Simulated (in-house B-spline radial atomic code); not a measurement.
# At⁵⁵⁺: excited configurations

Wanted: excitation energies of At⁵⁵⁺ as differences of total energies (ΔSCF).

The numbers are computed with in-house B-spline radial atomic code version 1 (Dirac-Hartree-Fock, average of configuration, Fermi nucleus, basis-set limit), except any that are marked as measured or tabulated.

### Step 1. What is computed

* element: astatine (Z = 85)
* charge: +55
* electrons: 30
* configuration: [Ar] 3d10 4s2
* Hamiltonian: Dirac-Coulomb
* nucleus: Fermi, rms radius 5.539 fm

Outer shells as boxes (Hund's rule):

[Ar] 3d10 4s2
```
[Ar] core
3d [↑↓][↑↓][↑↓][↑↓][↑↓]
4s [↑↓]
```

Settings of the run:

```ini
Z = 85
electrons = 30.0
configuration = [Ar] 3d10 4s2
hamiltonian = dirac
method = hf
spin_polarised = False
nucleus = fermi
rms_radius = 5.539118752509976
mass_number = 210
atomic_mass = 209.987147423
speed_of_light = 137.035999084
```

From the earlier run of the reference: total energy -20512.816417 hartree. Levels, eight at most:

| orbital | occupation | energy (eV) | <r> (bohr) |
| --- | --- | --- | --- |
| 2p1/2 | 2 | -20063.1 | 0.05191 |
| 2p3/2 | 4 | -17447.0 | 0.06111 |
| 3s1/2 | 2 | -7335.70 | 0.1618 |
| 3p1/2 | 2 | -7028.44 | 0.1527 |
| 3p3/2 | 4 | -6404.77 | 0.1680 |
| 3d3/2 | 4 | -5932.78 | 0.1453 |
| 3d5/2 | 6 | -5801.03 | 0.1500 |
| 4s1/2 | 2 | -3579.47 | 0.3213 |

### Step 2. [Ar] 3d9 4s2 5g1

Changes to the settings of step 1:

```diff
@@ -2,3 +2,3 @@
 electrons = 30.0
-configuration = [Ar] 3d10 4s2
+configuration = [Ar] 3d9 4s2 5g1
 hamiltonian = dirac
```

The program writes no log. Results of the run, from its result record (rounded, main fields):

```text
status: converged
scf [iteration, energy, orbital gradient]:
  - [1, -20250.529715, 9.02]
  - [2, -20359.7119675, 1.04]
  - [3, -20360.950473, 0.46]
  - [4, -20361.1936674, 0.204]
  - [5, -20361.2519043, 0.0233]
  - [6, -20361.2527224, 9.98e-05]
  - [7, -20361.2527224, 4.73e-06]
  - [8, -20361.2527224, 3.89e-08]
energy [hartree]: {"total": -20361.2527224, "kinetic": 24381.8677552, "nuclear": -47857.8012283, "coulomb": 3391.44989348, "exact_exchange": -276.769142721}
breit [hartree]: {"gaunt": 29.30571, "retardation": -2.977672, "frequency_dependence": -0.6497637}
qed [hartree]: {"self_energy": 24.26894, "uehling": -5.414663, "wichmann_kroll": 0.2613554}
recoil [hartree]: 0.03388648
total_with_corrections [hartree]: -20316.4249282
orbitals [hartree, bohr; first row names the columns]:
  - ["name", "occ", "eps", "<r>"]
  - ["1s1/2", 2.0, -3664.287, 0.015286]
  - ["2s1/2", 2.0, -767.43635, 0.063373]
  - ["2p1/2", 2.0, -742.01247, 0.051875]
  - ["2p3/2", 4.0, -645.78518, 0.061054]
  - ["3s1/2", 2.0, -272.5482, 0.16121]
  - ["3p1/2", 2.0, -261.34762, 0.15206]
  - ["3p3/2", 4.0, -238.19894, 0.1672]
  - ["3d3/2", 3.6, -221.43132, 0.14439]
  - ["3d5/2", 5.4, -216.52213, 0.149]
  - ["4s1/2", 2.0, -132.8058, 0.31919]
  - ["5g7/2", 0.44444, -63.450557, 0.47993]
  - ["5g9/2", 0.55556, -63.338738, 0.48141]
sum_r [bohr^k]: {"-1": 563.1098, "1": 4.244187, "2": 0.9869994}
energy_minus_base [hartree]: 151.563694
energy_minus_base_with_corrections [hartree]: 151.346274
```

Wall time 0.68 s (1 thread, shared host).

energy_minus_base is the energy less that of the reference run.

Radial density 4πr²n(r) and radial functions P(r) = rR(r):

| r (bohr) | 4πr²n | 3d5/2 | 5g9/2 |
| --- | --- | --- | --- |
| 0.00129 | 21.63 | 0.0001 | 0.0000 |
| 0.00188 | 35.38 | 0.0003 | 0.0000 |
| 0.00274 | 55.23 | 0.0008 | 0.0000 |
| 0.00400 | 80.72 | 0.0023 | 0.0000 |
| 0.00583 | 107.0 | 0.0066 | 0.0000 |
| 0.00851 | 124.4 | 0.0186 | 0.0000 |
| 0.0124 | 123.4 | 0.0506 | 0.0000 |
| 0.0181 | 111.0 | 0.1317 | 0.0000 |
| 0.0264 | 117.2 | 0.3201 | 0.0002 |
| 0.0386 | 149.2 | 0.7102 | 0.0012 |
| 0.0563 | 148.3 | 1.3694 | 0.0063 |
| 0.0821 | 113.4 | 2.1850 | 0.0286 |
| 0.120 | 127.4 | 2.6776 | 0.1139 |
| 0.175 | 100.7 | 2.2608 | 0.3726 |
| 0.255 | 32.00 | 1.1323 | 0.9328 |
| 0.372 | 11.14 | 0.2656 | 1.5796 |
| 0.543 | 2.959 | 0.0206 | 1.4825 |
| 0.792 | 0.3408 | 0.0003 | 0.5815 |
| 1.15 | 0.004278 | 0.0000 | 0.0657 |
| 1.68 | 1.204e-06 | 0.0000 | 0.0011 |

On the record's full grid the radial density has clear maxima near r = 0.010, 0.047, 0.12 bohr.

### Step 3. Configuration [Ar] 3d9 4s2 6p1

Changes to the settings of step 2:

```diff
@@ -2,3 +2,3 @@
 electrons = 30.0
-configuration = [Ar] 3d9 4s2 5g1
+configuration = [Ar] 3d9 4s2 6p1
 hamiltonian = dirac
```

Results of the run:

```text
status: converged
scf [iteration, energy, orbital gradient]:
  - [1, -20237.5036405, 9.01]
  - [2, -20346.3941678, 1.05]
  - [3, -20347.686832, 0.462]
  - [4, -20347.9392019, 0.205]
  - [5, -20347.999099, 0.0238]
  - [6, -20347.9999866, 0.000104]
  - [7, -20347.9999866, 4.89e-06]
  - [8, -20347.9999866, 3.38e-08]
energy [hartree]: {"total": -20347.9999866, "kinetic": 24371.7736237, "nuclear": -47814.0728447, "coulomb": 3371.18838881, "exact_exchange": -276.889154432}
breit [hartree]: {"gaunt": 29.34873, "retardation": -2.984904, "frequency_dependence": -0.6513435}
qed [hartree]: {"self_energy": 24.27329, "uehling": -5.414974, "wichmann_kroll": 0.261375}
recoil [hartree]: 0.0337958
total_with_corrections [hartree]: -20303.1340169
orbitals [hartree, bohr; first row names the columns]:
  - ["name", "occ", "eps", "<r>"]
  - ["1s1/2", 2.0, -3664.8319, 0.015286]
  - ["2s1/2", 2.0, -768.08435, 0.063377]
  - ["2p1/2", 2.0, -742.64347, 0.051879]
  - ["2p3/2", 4.0, -646.43228, 0.061058]
  - ["3s1/2", 2.0, -273.30152, 0.16123]
  - ["3p1/2", 2.0, -262.09595, 0.15208]
  - ["3p3/2", 4.0, -238.95636, 0.16722]
  - ["3d3/2", 3.6, -222.16828, 0.14442]
  - ["3d5/2", 5.4, -217.26265, 0.14903]
  - ["4s1/2", 2.0, -133.53613, 0.3189]
  - ["6p1/2", 0.33333, -51.47613, 0.79976]
  - ["6p3/2", 0.66667, -49.464929, 0.83306]
sum_r [bohr^k]: {"-1": 562.5953, "1": 4.585279, "2": 1.491377}
energy_minus_base [hartree]: 164.81643
energy_minus_base_with_corrections [hartree]: 164.637186
```

Run time: 0.5 s. Hardware: 1 thread, shared host.

### Step 4. [Ar] 3d10 4s1 8s1

Changes to the settings of step 3:

```diff
@@ -2,3 +2,3 @@
 electrons = 30.0
-configuration = [Ar] 3d9 4s2 6p1
+configuration = [Ar] 3d10 4s1 8s1
 hamiltonian = dirac
```

Results of the run:

```text
status: converged
scf [iteration, energy, orbital gradient]:
  - [1, -20296.849711, 9.88]
  - [2, -20407.7125539, 1.25]
  - [3, -20409.126968, 0.55]
  - [4, -20409.400313, 0.244]
  - [5, -20409.4642555, 0.051]
  - [6, -20409.4652808, 0.00213]
  - [7, -20409.4652812, 0.000122]
  - [8, -20409.4652812, 0.000123]
  - [9, -20409.4652812, 6.6e-06]
  - [10, -20409.4652812, 5.78e-07]
energy [hartree]: {"total": -20409.4652812, "kinetic": 24406.6008571, "nuclear": -47958.7489031, "coulomb": 3425.75565358, "exact_exchange": -283.07288876}
breit [hartree]: {"gaunt": 29.44118, "retardation": -2.996671, "frequency_dependence": -0.6516266}
qed [hartree]: {"self_energy": 24.14955, "uehling": -5.388147, "wichmann_kroll": 0.260128}
recoil [hartree]: 0.03361112
total_with_corrections [hartree]: -20364.6172496
orbitals [hartree, bohr; first row names the columns]:
  - ["name", "occ", "eps", "<r>"]
  - ["1s1/2", 2.0, -3662.5407, 0.015285]
  - ["2s1/2", 2.0, -765.57049, 0.063406]
  - ["2p1/2", 2.0, -740.17673, 0.051897]
  - ["2p3/2", 4.0, -643.98802, 0.061092]
  - ["3s1/2", 2.0, -271.92996, 0.16186]
  - ["3p1/2", 2.0, -260.74932, 0.15259]
  - ["3p3/2", 4.0, -237.77725, 0.16781]
  - ["3d3/2", 4.0, -220.52618, 0.14512]
  - ["3d5/2", 6.0, -215.66832, 0.14977]
  - ["4s1/2", 1.0, -133.33271, 0.32052]
  - ["8s1/2", 1.0, -28.339654, 1.4902]
sum_r [bohr^k]: {"-1": 564.297, "1": 5.095557, "2": 3.127225}
energy_minus_base [hartree]: 103.351135
energy_minus_base_with_corrections [hartree]: 103.153953
```

Wall time 0.57 s (1 thread, shared host).

### Step 5. [Ne] 3s2 3p5 3d10 4s2 7f1

Changes to the settings of step 4:

```diff
@@ -2,3 +2,3 @@
 electrons = 30.0
-configuration = [Ar] 3d10 4s1 8s1
+configuration = [Ne] 3s2 3p5 3d10 4s2 7f1
 hamiltonian = dirac
```

Results of the run:

```text
status: converged
scf [iteration, energy, orbital gradient]:
  - [1, -20188.4013554, 10.0]
  - [2, -20301.3243596, 1.19]
  - [3, -20302.6820385, 0.524]
  - [4, -20302.9466668, 0.23]
  - [5, -20303.0093471, 0.0292]
  - [6, -20303.0102867, 0.000189]
  - [7, -20303.0102868, 5.77e-06]
  - [8, -20303.0102868, 5e-08]
energy [hartree]: {"total": -20303.0102868, "kinetic": 24295.2536818, "nuclear": -47688.2619184, "coulomb": 3365.70291209, "exact_exchange": -275.704962198}
breit [hartree]: {"gaunt": 29.07517, "retardation": -2.945121, "frequency_dependence": -0.6322973}
qed [hartree]: {"self_energy": 24.22234, "uehling": -5.411016, "wichmann_kroll": 0.2611268}
recoil [hartree]: 0.03373249
total_with_corrections [hartree]: -20258.4063478
orbitals [hartree, bohr; first row names the columns]:
  - ["name", "occ", "eps", "<r>"]
  - ["1s1/2", 2.0, -3665.9235, 0.015284]
  - ["2s1/2", 2.0, -768.18957, 0.063364]
  - ["2p1/2", 2.0, -742.83907, 0.051906]
  - ["2p3/2", 4.0, -646.53426, 0.061105]
  - ["3s1/2", 2.0, -273.12792, 0.16133]
  - ["3p1/2", 1.6667, -262.31692, 0.1521]
  - ["3p3/2", 3.3333, -239.23012, 0.16722]
  - ["3d3/2", 4.0, -222.07503, 0.14454]
  - ["3d5/2", 6.0, -217.18855, 0.14915]
  - ["4s1/2", 2.0, -133.79237, 0.31899]
  - ["7f5/2", 0.42857, -33.127062, 1.1591]
  - ["7f7/2", 0.57143, -33.027945, 1.1631]
sum_r [bohr^k]: {"-1": 561.1152, "1": 4.911544, "2": 2.254858}
energy_minus_base [hartree]: 209.80613
energy_minus_base_with_corrections [hartree]: 209.364855
```

It took 0.64 s on 1 thread, shared host.

### Step 6. Configuration [Ar] 3d9 4s2 5p1

Changes to the settings of step 5:

```diff
@@ -2,3 +2,3 @@
 electrons = 30.0
-configuration = [Ne] 3s2 3p5 3d10 4s2 7f1
+configuration = [Ar] 3d9 4s2 5p1
 hamiltonian = dirac
```

Results of the run:

```text
status: converged
scf [iteration, energy, orbital gradient]:
  - [1, -20262.1593128, 9.0]
  - [2, -20370.6850224, 1.08]
  - [3, -20372.0125299, 0.479]
  - [4, -20372.2706003, 0.212]
  - [5, -20372.331476, 0.0241]
  - [6, -20372.3324093, 0.000102]
  - [7, -20372.3324093, 4.91e-06]
  - [8, -20372.3324093, 3.78e-08]
energy [hartree]: {"total": -20372.3324093, "kinetic": 24398.5407448, "nuclear": -47884.6071245, "coulomb": 3390.87993188, "exact_exchange": -277.145961453}
breit [hartree]: {"gaunt": 29.38483, "retardation": -2.990977, "frequency_dependence": -0.6525869}
qed [hartree]: {"self_energy": 24.27586, "uehling": -5.415033, "wichmann_kroll": 0.2613819}
recoil [hartree]: 0.03381127
total_with_corrections [hartree]: -20327.4351208
orbitals [hartree, bohr; first row names the columns]:
  - ["name", "occ", "eps", "<r>"]
  - ["1s1/2", 2.0, -3664.0226, 0.015286]
  - ["2s1/2", 2.0, -767.35471, 0.06338]
  - ["2p1/2", 2.0, -741.90158, 0.051881]
  - ["2p3/2", 4.0, -645.70258, 0.061062]
  - ["3s1/2", 2.0, -272.66427, 0.16126]
  - ["3p1/2", 2.0, -261.45494, 0.15211]
  - ["3p3/2", 4.0, -238.32661, 0.16726]
  - ["3d3/2", 3.6, -221.51616, 0.14447]
  - ["3d5/2", 5.4, -216.61414, 0.14907]
  - ["4s1/2", 2.0, -133.02086, 0.3191]
  - ["5p1/2", 0.33333, -76.904291, 0.53065]
  - ["5p3/2", 0.66667, -73.251606, 0.55817]
sum_r [bohr^k]: {"-1": 563.4251, "1": 4.313402, "2": 1.073575}
energy_minus_base [hartree]: 140.484007
energy_minus_base_with_corrections [hartree]: 140.336082
```

Run time: 0.47 s. Hardware: 1 thread, shared host.

### Step 7. All configurations in order

| net move | configuration | energy above the reference (eV) | with Breit, QED, recoil (eV) | largest <r> (bohr) |
| --- | --- | --- | --- | --- |
| 4s → 8s | [Ar] 3d10 4s1 8s1 | 2812.33 | 2806.96 | 1.49 |
| 3d → 5p | [Ar] 3d9 4s2 5p1 | 3822.76 | 3818.74 | 0.558 |
| 3d → 5g | [Ar] 3d9 4s2 5g1 | 4124.26 | 4118.34 | 0.481 |
| 3d → 6p | [Ar] 3d9 4s2 6p1 | 4484.88 | 4480.01 | 0.833 |
| 3p → 7f | [Ne] 3s2 3p5 3d10 4s2 7f1 | 5709.12 | 5697.11 | 1.16 |

Quantum defects of the promoted electron, δ = n − ζ/√(−2ε) with ζ = 56 and ε its orbital energy in hartree:

| promotion | δ |
| --- | --- |
| 4s → 8s | 0.562 |
| 3d → 5p | 0.411 |
| 3d → 5g | 0.026 |
| 3d → 6p | 0.408 |
| 3p → 7f | 0.114 |

The lowest of them is 4s → 8s at 2812.33 eV and the highest 3p → 7f at 5709.12 eV. Koopmans' estimate of the ionisation threshold is 3579.47 eV; 4 configurations exceed it by over 2 % and could autoionise. Of those tabulated, the defect is largest for 8s (0.56) and least for 5g (0.03); at this charge much of the defect is relativistic. Two partly filled shells share a symmetry and can mix in the average, which may lower the energy, for: 4s → 8s. These are averages over configurations, without correlation, not spectroscopic levels.
